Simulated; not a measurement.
**GePO+ (singlet): correlated methods under varied settings**

What do other methods and options give for GePO+ (singlet) at this geometry, and how long do they take?

The runs use an electronic-structure code, Gaussian basis; the settings change from run to run.

31 further runs of the same task are left out: 8 for a known fault of the program, 14 that didn't finish, 9 set aside as unsound or not needed. Runs told in other sessions of the task aren't counted.

## Step 1: The system

The geometry is a PBE0/def2-TZVP stationary point (not a proven minimum) of the parent state, kept for this charge and spin. No spin-orbit coupling is included. The filled d shell of Ge may be among the frozen orbitals whatever the setting's name suggests.

3 atoms, charge 1, spin multiplicity 1.

Atoms are counted from 1 here; the program's logs count them from 0.

Bond lengths: Ge1–O2 1.780 Å, O2–P3 1.598 Å. Angles: Ge1–O2–P3 180.0°.

## Step 2: HF/def2-SVP

Contents of in.yaml:

```yaml
crystal:
  periodic: [false, false, false]
  atoms:
    - {symbol: Ge, position_ang: [0.000000, 0.000000, 1.719200]}
    - {symbol: O, position_ang: [0.000000, 0.000000, -0.060500]}
    - {symbol: P, position_ang: [0.000000, 0.000000, -1.658700]}
basis:
  gaussian: {orbitals: def2-SVP, fitting: {mean_field: def2-universal-jkfit}}
total_charge: 1
magnetization: {spin_polarized: true, initial_magnetization: 0}
hamiltonian: {xc: hf, pseudopotentials: {relativity: scalar}}
output: {forces: true, orbitals: {seedname: orbitals}}
```

Command:

```sh
$ dft run in.yaml --threads 1 --pin off --events-out ev --progress --plain --max-ram 2393MiB
```

The program printed:

```text
Functional definition: HF
  name "HF"
  cite "Fock, Z. Phys. 61, 126 (1930) doi:10.1007/BF01340294"
  parent pbe
  exchange = exact_x
  correlation = 0
471 factors; integrals over basis functions are off by at most 9.5e-2 eV
mean field evaluation 1: about -68241.5810 eV, gradient 4.3e1 eV
mean field evaluation 2: about -68239.1964 eV, gradient 5.1e1 eV
mean field evaluation 4: about -68249.4934 eV, gradient 1.0e0 eV
mean field evaluation 8: about -68249.7219 eV, gradient 1.4e0 eV
mean field evaluation 16: about -68250.8503 eV, gradient 1.5e-5 eV
mean field evaluation 32: about -68250.3549 eV, gradient 4.9e0 eV
mean field evaluation 64: about -68249.8154 eV, gradient 5.8e0 eV
mean field evaluation 96: about -68245.3517 eV, gradient 1.1e1 eV
mean field evaluation 128: about -68244.8121 eV, gradient 8.2e0 eV
mean field evaluation 160: about -68246.1473 eV, gradient 1.3e1 eV
mean field evaluation 192: about -68249.5003 eV, gradient 6.0e-5 eV
mean field -68250.85025537 eV, -2508.1724847971 hartree, gradient 1.5e-5 eV, S^2 1.027370; 6 other end points of the search recorded, 0 dependent functions left out
the calculation of the forces begins
reference -68250.85025537 eV, -2508.1724847971 hartree; 27, 27 occupied and 37, 37 virtual orbitals, 471 factors
Total energy: -68250.85025537 eV, -2508.1724847971 hartree
Relativity: scalar
Atom 0 at     0.000000     0.000000     1.719200 Å, force    -0.000000    -0.000000    -3.017449 eV/Å
Atom 1 at     0.000000     0.000000    -0.060500 Å, force    -0.000000     0.000000     5.380995 eV/Å
Atom 2 at     0.000000     0.000000    -1.658700 Å, force     0.000000    -0.000000    -2.363546 eV/Å
Dipole moment:     0.000000    -0.000000     0.797547 e Å
```

Wall time 9 s (1 thread of Arm Neoverse V1, shared host).

From the report: ⟨S²⟩ of the determinant 1.027 (pure singlet: 0.00). The determinant of HF (⟨S²⟩ 1.03) is far from a pure spin state, so its energy mixes those of several spin states; that is harmless only where they are near-degenerate.

## Step 3: CCSD(T)/cc-pVDZ

Contents of in.yaml:

```yaml
crystal:
  periodic: [false, false, false]
  atoms:
    - {symbol: Ge, position_ang: [0.000000, 0.000000, 1.719200]}
    - {symbol: O, position_ang: [0.000000, 0.000000, -0.060500]}
    - {symbol: P, position_ang: [0.000000, 0.000000, -1.658700]}
basis:
  gaussian: {orbitals: cc-pVDZ, fitting: {mean_field: def2-universal-jkfit}}
total_charge: 1
magnetization: {spin_polarized: true, initial_magnetization: 0}
hamiltonian: {xc: {name: PBE}}
correlation: {method: ccsd_t, electrons: valence}
scf: {lower_state_search: full}
```

Same command.

The program printed:

```text
Functional definition: PBE
  name "PBE"
  cite "Perdew, Burke & Ernzerhof, Phys. Rev. Lett. 77, 3865 (1996) doi:10.1103/PhysRevLett.77.3865"
  parent pbe
  parameter kappa = 0.804
  parameter beta = 0.06672455060314922
  exchange = pbe_x(kappa = kappa, mu = beta*pi^2/3)
  correlation = pbe_c(beta = beta)
471 factors; integrals over basis functions are off by at most 8.9e-2 eV
mean field evaluation 1: about -67806.1723 eV, gradient 7.4e1 eV
mean field evaluation 2: about -67806.1717 eV, gradient 7.4e1 eV
mean field evaluation 4: about -67824.1110 eV, gradient 2.3e1 eV
mean field evaluation 8: about -67828.8155 eV, gradient 4.9e0 eV
mean field evaluation 16: about -67828.9938 eV, gradient 4.0e-2 eV
mean field evaluation 32: about -67750.2931 eV, gradient 1.2e2 eV
mean field evaluation 64: about -67826.8770 eV, gradient 9.7e0 eV
mean field evaluation 96: about -67829.7310 eV, gradient 5.0e-6 eV
mean field evaluation 128: about -67828.9938 eV, gradient 1.4e-2 eV
mean field evaluation 160: about -67827.1608 eV, gradient 1.0e1 eV
mean field evaluation 192: about -67828.9936 eV, gradient 1.4e-2 eV
mean field evaluation 224: about -67749.6396 eV, gradient 4.2e1 eV
mean field evaluation 256: about -67828.9384 eV, gradient 2.5e0 eV
mean field -67829.73095488 eV, -2492.6966359488 hartree, gradient 5.0e-6 eV, S^2 1.007719; 12 other end points of the search recorded, 0 dependent functions left out
15 core orbitals not correlated: weight in the atoms' cores, before any rotation towards them, 1.000 or more for the frozen orbitals, at most 0.000 for the correlated occupied ones
reference -67772.73617989 eV, -2490.6021166006 hartree; 12, 12 occupied and 32, 32 virtual orbitals, 471 factors
second order -10.61965907 eV of doubles, -0.95721948 eV of singles
cycle   1  -10.27033015 eV  change     1.3e0 eV  update   2.1e-1
cycle   2  -10.93119243 eV  change   -6.6e-1 eV  update   1.3e-1
cycle   3  -11.12558215 eV  change   -1.9e-1 eV  update   2.4e-2
cycle   4  -11.13960131 eV  change   -1.4e-2 eV  update   1.5e-2
cycle   5  -11.15512139 eV  change   -1.6e-2 eV  update   1.2e-2
cycle   6  -11.17587533 eV  change   -2.1e-2 eV  update   8.7e-3
cycle   7  -11.17954260 eV  change   -3.7e-3 eV  update   4.0e-3
cycle   8  -11.18148187 eV  change   -1.9e-3 eV  update   1.5e-3
cycle   9  -11.18177485 eV  change   -2.9e-4 eV  update   8.5e-4
cycle  10  -11.18127452 eV  change    5.0e-4 eV  update   4.0e-4
cycle  11  -11.18130073 eV  change   -2.6e-5 eV  update   2.2e-4
cycle  12  -11.18122560 eV  change    7.5e-5 eV  update   1.1e-4
cycle  13  -11.18126802 eV  change   -4.2e-5 eV  update   4.0e-5
cycle  14  -11.18129065 eV  change   -2.3e-5 eV  update   2.2e-5
cycle  15  -11.18128093 eV  change    9.7e-6 eV  update   9.8e-6
perturbative correction -0.61543007 eV, -0.0226166379 hartree
WARN: the results are in doubt because among natural orbitals full CI differs from the method by +0.744 eV
Total energy: -67784.53289090 eV, -2491.0356377339 hartree
In doubt: among natural orbitals full CI differs from the method by +0.744 eV
```

It took 26 s on 1 thread of Arm Neoverse V1, shared host.

From the report: ⟨S²⟩ of the determinant 1.008 (pure singlet: 0.00); correlation -11.7967 eV; T1 0.026; largest double amplitude 0.09. The determinant of CCSD(T) (⟨S²⟩ 1.01) is far from a pure spin state, so its energy mixes those of several spin states; high orders of coupled cluster remove much of that, low ones don't. The orbitals are Kohn-Sham ones, so correlation energy and T1 don't compare with those on Hartree-Fock orbitals. Mind the lines of doubt at the end of the log.

## Step 4: HF/6-31G

Contents of in.yaml:

```yaml
crystal:
  periodic: [false, false, false]
  atoms:
    - {symbol: Ge, position_ang: [0.000000, 0.000000, 1.719200]}
    - {symbol: O, position_ang: [0.000000, 0.000000, -0.060500]}
    - {symbol: P, position_ang: [0.000000, 0.000000, -1.658700]}
basis:
  gaussian: {orbitals: 6-31G}
total_charge: 1
magnetization: {spin_polarized: false}
hamiltonian: {xc: hf}
output: {orbitals: {seedname: orbitals}}
```

The command is unchanged.

The program printed:

```text
Functional definition: HF
  name "HF"
  cite "Fock, Z. Phys. 61, 126 (1930) doi:10.1007/BF01340294"
  parent pbe
  exchange = exact_x
  correlation = 0
468 factors; integrals over basis functions are off by at most 5.4e-4 eV
mean field evaluation 1: about -67755.1023 eV, gradient 6.2e1 eV
mean field evaluation 2: about -67755.1167 eV, gradient 6.2e1 eV
mean field evaluation 4: about -67763.0232 eV, gradient 4.4e0 eV
mean field evaluation 8: about -67763.1041 eV, gradient 1.2e-1 eV
mean field evaluation 16: about -67738.4390 eV, gradient 1.8e1 eV
mean field -67763.10435218 eV, -2490.2481534609 hartree, gradient 3.2e-5 eV, S^2 0.000000; 0 other end points of the search recorded, 0 dependent functions left out
reference -67763.10435218 eV, -2490.2481534609 hartree; 27, 27 occupied and 24, 24 virtual orbitals, 468 factors
Total energy: -67763.10435218 eV, -2490.2481534609 hartree
```

Wall time 0.66 s (1 thread of Arm Neoverse V1, shared host).

## Step 5: HF/cc-pVDZ

in.yaml, as its differences from that of step 4:

```diff
@@ -7,6 +7,7 @@
 basis:
-  gaussian: {orbitals: 6-31G}
+  gaussian: {orbitals: cc-pVDZ}
 total_charge: 1
-magnetization: {spin_polarized: false}
+magnetization: {spin_polarized: true, initial_magnetization: 0}
 hamiltonian: {xc: hf}
+scf: {lower_state_search: light}
 output: {orbitals: {seedname: orbitals}}
```

Launched as before.

The program printed:

```text
Functional definition: HF
  name "HF"
  cite "Fock, Z. Phys. 61, 126 (1930) doi:10.1007/BF01340294"
  parent pbe
  exchange = exact_x
  correlation = 0
650 factors; integrals over basis functions are off by at most 6.8e-4 eV
mean field evaluation 1: about -67764.8550 eV, gradient 4.4e1 eV
mean field evaluation 2: about -67764.8604 eV, gradient 4.4e1 eV
mean field evaluation 4: about -67772.8402 eV, gradient 3.0e0 eV
mean field evaluation 8: about -67772.9196 eV, gradient 2.1e-3 eV
mean field evaluation 16: about -67773.9985 eV, gradient 1.8e0 eV
mean field evaluation 32: about -67773.5885 eV, gradient 4.3e-1 eV
mean field evaluation 64: about -67773.9795 eV, gradient 1.7e0 eV
mean field evaluation 96: about -67773.1360 eV, gradient 2.8e0 eV
mean field evaluation 128: about -67769.8994 eV, gradient 1.1e1 eV
mean field evaluation 160: about -67769.5601 eV, gradient 1.3e1 eV
mean field evaluation 192: about -67772.9196 eV, gradient 1.0e-4 eV
mean field -67774.27419558 eV, -2490.6586376346 hartree, gradient 1.6e-5 eV, S^2 1.030980; 7 other end points of the search recorded, 0 dependent functions left out
reference -67774.27419558 eV, -2490.6586376346 hartree; 27, 27 occupied and 32, 32 virtual orbitals, 650 factors
Total energy: -67774.27419558 eV, -2490.6586376346 hartree
```

Wall time 7.5 s (1 thread of Arm Neoverse V1, shared host).

From the report: ⟨S²⟩ of the determinant 1.031 (pure singlet: 0.00). The determinant of HF (⟨S²⟩ 1.03) is far from a pure spin state, so its energy mixes those of several spin states; that is harmless only where they are near-degenerate.

## Step 6: HF/cc-pVDZ

in.yaml, as its differences from that of step 5:

```diff
@@ -9,3 +9,3 @@
 total_charge: 1
-magnetization: {spin_polarized: true, initial_magnetization: 0}
+magnetization: {spin_polarized: false}
 hamiltonian: {xc: hf}
```

Launched as before.

The program printed:

```text
Functional definition: HF
  name "HF"
  cite "Fock, Z. Phys. 61, 126 (1930) doi:10.1007/BF01340294"
  parent pbe
  exchange = exact_x
  correlation = 0
650 factors; integrals over basis functions are off by at most 6.8e-4 eV
mean field evaluation 1: about -67764.6797 eV, gradient 6.2e1 eV
mean field evaluation 2: about -67764.8894 eV, gradient 6.2e1 eV
mean field evaluation 4: about -67772.8057 eV, gradient 4.2e0 eV
mean field evaluation 8: about -67772.9184 eV, gradient 3.4e-1 eV
mean field evaluation 16: about -67770.6322 eV, gradient 1.1e1 eV
mean field evaluation 32: about -67755.6312 eV, gradient 6.8e1 eV
mean field -67772.91962840 eV, -2490.6088582087 hartree, gradient 8.1e-5 eV, S^2 0.000000; 0 other end points of the search recorded, 0 dependent functions left out
reference -67772.91962840 eV, -2490.6088582087 hartree; 27, 27 occupied and 32, 32 virtual orbitals, 650 factors
Total energy: -67772.91962840 eV, -2490.6088582087 hartree
```

Wall time 1.1 s (1 thread of Arm Neoverse V1, shared host).

## Step 7: MRCISD+Q(2,5)/STO-3G

Contents of in.yaml:

```yaml
crystal:
  periodic: [false, false, false]
  atoms:
    - {symbol: Ge, position_ang: [0.000000, 0.000000, 1.719200]}
    - {symbol: O, position_ang: [0.000000, 0.000000, -0.060500]}
    - {symbol: P, position_ang: [0.000000, 0.000000, -1.658700]}
basis:
  gaussian: {orbitals: STO-3G, point_charges: [{charge: -1.00, position_ang: [4.714, 0.062, 0.900]}]}
total_charge: 1
correlation: {method: fic_mrcisd_q, electrons: valence, active_space: {window: {electrons: 2, orbitals: 5}, states: [{multiplicity: 1, weights: [1, 0.5]}, {multiplicity: 3, weights: [1]}], root: 0}}
```

Launched as before.

The program printed:

```text
Functional definition: HF
  name "HF"
  cite "Fock, Z. Phys. 61, 126 (1930) doi:10.1007/BF01340294"
  parent pbe
  exchange = exact_x
  correlation = 0
459 factors; integrals over basis functions are off by at most 5.0e-8 eV
mean field evaluation 1: about -66999.0428 eV, gradient 3.3e1 eV
mean field evaluation 2: about -66999.1091 eV, gradient 3.3e1 eV
mean field evaluation 4: about -67004.2402 eV, gradient 2.8e0 eV
mean field evaluation 8: about -67004.2851 eV, gradient 5.7e-2 eV
mean field evaluation 16: about -67004.2685 eV, gradient 4.2e-1 eV
mean field evaluation 32: about -66996.0314 eV, gradient 5.6e1 eV
mean field -67004.28369478 eV, -2462.3620086483 hartree, gradient 2.7e-6 eV, S^2 0.000000; 3 other end points of the search recorded, 0 dependent functions left out; unrestricted orbitals would lower it
reference -67004.28369478 eV, -2462.3620086483 hartree; 27, 27 occupied and 5, 5 virtual orbitals, 459 factors
state -67004.97640557 eV, -2462.3874653006 hartree
state -67004.96858222 eV, -2462.3871777976 hartree
contracted CI cycle   1: correlation 0.00000000 eV, 0.0000000000 hartree, residual 1.23e1 eV
contracted CI cycle   2: correlation -3.20747598 eV, -0.1178725682 hartree, residual 3.43e0 eV
contracted CI cycle   3: correlation -3.58775862 eV, -0.1318476973 hartree, residual 1.27e0 eV
contracted CI cycle   4: correlation -3.64587280 eV, -0.1339833540 hartree, residual 3.86e-1 eV
contracted CI cycle   5: correlation -3.65057244 eV, -0.1341560628 hartree, residual 1.24e-1 eV
contracted CI cycle   6: correlation -3.65103414 eV, -0.1341730298 hartree, residual 4.15e-2 eV
contracted CI cycle   7: correlation -3.65109974 eV, -0.1341754407 hartree, residual 1.65e-2 eV
contracted CI cycle   8: correlation -3.65110810 eV, -0.1341757479 hartree, residual 6.13e-3 eV
contracted CI cycle   9: correlation -3.65110905 eV, -0.1341757826 hartree, residual 2.39e-3 eV
state -67004.97640557 eV, -2462.3874653006 hartree; corrected -67009.13814777 eV, -2462.5404065055 hartree
contracted CI cycle   1: correlation 0.00000000 eV, 0.0000000000 hartree, residual 1.23e1 eV
contracted CI cycle   2: correlation -3.20402396 eV, -0.1177457089 hartree, residual 3.43e0 eV
contracted CI cycle   3: correlation -3.58270336 eV, -0.1316619199 hartree, residual 1.27e0 eV
contracted CI cycle   4: correlation -3.64052146 eV, -0.1337866962 hartree, residual 3.85e-1 eV
contracted CI cycle   5: correlation -3.64518433 eV, -0.1339580533 hartree, residual 1.23e-1 eV
contracted CI cycle   6: correlation -3.64563998 eV, -0.1339747981 hartree, residual 4.12e-2 eV
contracted CI cycle   7: correlation -3.64570448 eV, -0.1339771685 hartree, residual 1.63e-2 eV
contracted CI cycle   8: correlation -3.64571270 eV, -0.1339774706 hartree, residual 6.10e-3 eV
contracted CI cycle   9: correlation -3.64571363 eV, -0.1339775049 hartree, residual 2.40e-3 eV
state -67004.96858222 eV, -2462.3871777976 hartree; corrected -67009.12300378 eV, -2462.5398499742 hartree
state -67006.04865627 eV, -2462.4268697869 hartree
contracted CI cycle   1: correlation 0.00000000 eV, 0.0000000000 hartree, residual 1.21e1 eV
contracted CI cycle   2: correlation -3.13826684 eV, -0.1153291792 hartree, residual 3.31e0 eV
contracted CI cycle   3: correlation -3.50040076 eV, -0.1286373554 hartree, residual 1.31e0 eV
contracted CI cycle   4: correlation -3.55779560 eV, -0.1307465766 hartree, residual 3.62e-1 eV
contracted CI cycle   5: correlation -3.56202530 eV, -0.1309020152 hartree, residual 1.19e-1 eV
contracted CI cycle   6: correlation -3.56246525 eV, -0.1309181831 hartree, residual 4.34e-2 eV
contracted CI cycle   7: correlation -3.56252588 eV, -0.1309204114 hartree, residual 1.39e-2 eV
contracted CI cycle   8: correlation -3.56253165 eV, -0.1309206235 hartree, residual 5.13e-3 eV
contracted CI cycle   9: correlation -3.56253229 eV, -0.1309206470 hartree, residual 1.91e-3 eV
contracted CI cycle  10: correlation -3.56253238 eV, -0.1309206502 hartree, residual 6.62e-4 eV
state -67006.04865627 eV, -2462.4268697869 hartree; corrected -67010.09599701 eV, -2462.5756068156 hartree
WARN: 1 active orbitals are nearly empty or full. The corrections depend on them more than the energy does, and are more stable in an active space without them
Total energy: -67009.13814777 eV, -2462.5404065055 hartree
```

Wall time 2.2 s (1 thread of Arm Neoverse V1, shared host).

From the report: 25 determinants; active occupations (of the averaged states) 1.06, 0.90, 0.02, 0.01, 0.00. The report marks this result as in doubt.

## Step 8: BCCD on RHF/STO-3G

Contents of in.yaml:

```yaml
crystal:
  periodic: [false, false, false]
  atoms:
    - {symbol: Ge, position_ang: [0.000000, 0.000000, 1.719200]}
    - {symbol: O, position_ang: [0.000000, 0.000000, -0.060500]}
    - {symbol: P, position_ang: [0.000000, 0.000000, -1.658700]}
basis:
  gaussian: {orbitals: STO-3G, point_charges: [{charge: 0.50, position_ang: [5.000, 0.298, 0.897]}]}
total_charge: 1
magnetization: {spin_polarized: false}
correlation: {method: bccd, electrons: outside_noble_gas, diis_vectors: 2}
scf: {omitted_lower_state_checks: [cluster_reference]}
```

Launched as before.

The program printed:

```text
Functional definition: HF
  name "HF"
  cite "Fock, Z. Phys. 61, 126 (1930) doi:10.1007/BF01340294"
  parent pbe
  exchange = exact_x
  correlation = 0
these checks for a lower state are left out or cut short: cluster_reference
342 factors; integrals over basis functions are off by at most 2.8e-5 eV
mean field evaluation 1: about -66994.5398 eV, gradient 3.3e1 eV
mean field evaluation 2: about -66994.6021 eV, gradient 3.3e1 eV
mean field evaluation 4: about -66999.8133 eV, gradient 2.9e0 eV
mean field evaluation 8: about -66999.8613 eV, gradient 3.0e-3 eV
mean field evaluation 16: about -66999.7634 eV, gradient 2.2e0 eV
mean field evaluation 32: about -66999.8596 eV, gradient 4.2e-2 eV
mean field -66999.85984937 eV, -2462.1994353284 hartree, gradient 1.0e-7 eV, S^2 0.000000; 4 other end points of the search recorded, 0 dependent functions left out; unrestricted orbitals would lower it
20 core orbitals not correlated, not the lowest: weight in the atoms' cores, before any rotation towards them, 0.750 or more for the frozen orbitals, at most 0.239 for the correlated occupied ones
reference -66999.85984937 eV, -2462.1994353284 hartree; 7, 7 occupied and 5, 5 virtual orbitals, 342 factors
second order -3.88124062 eV of doubles, -0.00000000 eV of singles
cycle   1  -3.18312521 eV  change    7.0e-1 eV  update   2.5e-1
cycle   2  -4.10943629 eV  change   -9.3e-1 eV  update   1.7e-1
cycle   3  -4.38182300 eV  change   -2.7e-1 eV  update   6.7e-2
cycle   4  -4.35193363 eV  change    3.0e-2 eV  update   3.5e-2
cycle   5  -4.41576018 eV  change   -6.4e-2 eV  update   2.1e-2
cycle   6  -4.43260527 eV  change   -1.7e-2 eV  update   1.8e-2
cycle   7  -4.41858067 eV  change    1.4e-2 eV  update   8.3e-3
cycle   8  -4.42376179 eV  change   -5.2e-3 eV  update   5.7e-3
cycle   9  -4.41990872 eV  change    3.9e-3 eV  update   4.1e-3
cycle  10  -4.42007585 eV  change   -1.7e-4 eV  update   3.2e-3
cycle  11  -4.42113579 eV  change   -1.1e-3 eV  update   2.7e-3
cycle  12  -4.42333611 eV  change   -2.2e-3 eV  update   2.3e-3
cycle  13  -4.42392459 eV  change   -5.9e-4 eV  update   1.8e-3
cycle  14  -4.42532904 eV  change   -1.4e-3 eV  update   1.4e-3
cycle  15  -4.42618566 eV  change   -8.6e-4 eV  update   1.1e-3
cycle  16  -4.42675930 eV  change   -5.7e-4 eV  update   7.7e-4
cycle  17  -4.42650241 eV  change    2.6e-4 eV  update   6.3e-4
cycle  18  -4.42691803 eV  change   -4.2e-4 eV  update   4.6e-4
cycle  19  -4.42674525 eV  change    1.7e-4 eV  update   3.8e-4
cycle  20  -4.42675678 eV  change   -1.2e-5 eV  update   3.5e-4
cycle  21  -4.42635103 eV  change    4.1e-4 eV  update   3.0e-4
cycle  22  -4.42638104 eV  change   -3.0e-5 eV  update   2.6e-4
cycle  23  -4.42607199 eV  change    3.1e-4 eV  update   2.4e-4
cycle  24  -4.42603151 eV  change    4.0e-5 eV  update   2.1e-4
cycle  25  -4.42586653 eV  change    1.6e-4 eV  update   1.6e-4
cycle  26  -4.42591134 eV  change   -4.5e-5 eV  update   1.3e-4
cycle  27  -4.42577667 eV  change    1.3e-4 eV  update   1.0e-4
cycle  28  -4.42580917 eV  change   -3.3e-5 eV  update   7.6e-5
cycle  29  -4.42577486 eV  change    3.4e-5 eV  update   6.4e-5
cycle  30  -4.42582816 eV  change   -5.3e-5 eV  update   5.1e-5
cycle  31  -4.42582509 eV  change    3.1e-6 eV  update   4.5e-5
cycle  32  -4.42586447 eV  change   -3.9e-5 eV  update   4.2e-5
cycle  33  -4.42586400 eV  change    4.6e-7 eV  update   3.7e-5
cycle  34  -4.42588786 eV  change   -2.4e-5 eV  update   3.3e-5
cycle  35  -4.42589583 eV  change   -8.0e-6 eV  update   3.0e-5
cycle  36  -4.42592599 eV  change   -3.0e-5 eV  update   2.4e-5
cycle  37  -4.42592599 eV  change    4.0e-9 eV  update   1.9e-5
cycle  38  -4.42594973 eV  change   -2.4e-5 eV  update   1.5e-5
cycle  39  -4.42594213 eV  change    7.6e-6 eV  update   1.0e-5
cycle  40  -4.42594442 eV  change   -2.3e-6 eV  update   8.4e-6
cycle  41  -4.42593743 eV  change    7.0e-6 eV  update   7.3e-6
cycle  42  -4.42593919 eV  change   -1.8e-6 eV  update   6.1e-6
cycle  43  -4.42593535 eV  change    3.8e-6 eV  update   5.6e-6
WARN: the results are in doubt because among natural orbitals full CI differs from the method by -0.302 eV
Total energy: -67004.28578473 eV, -2462.3620854526 hartree
In doubt: among natural orbitals full CI differs from the method by -0.302 eV
Checks for a lower state left out: cluster_reference
```

It took 0.69 s on 1 thread of Arm Neoverse V1, shared host.

From the report: correlation -4.4259 eV; largest double amplitude 0.30. Mind the lines of doubt at the end of the log.

(Continued in part 2 of 2.)
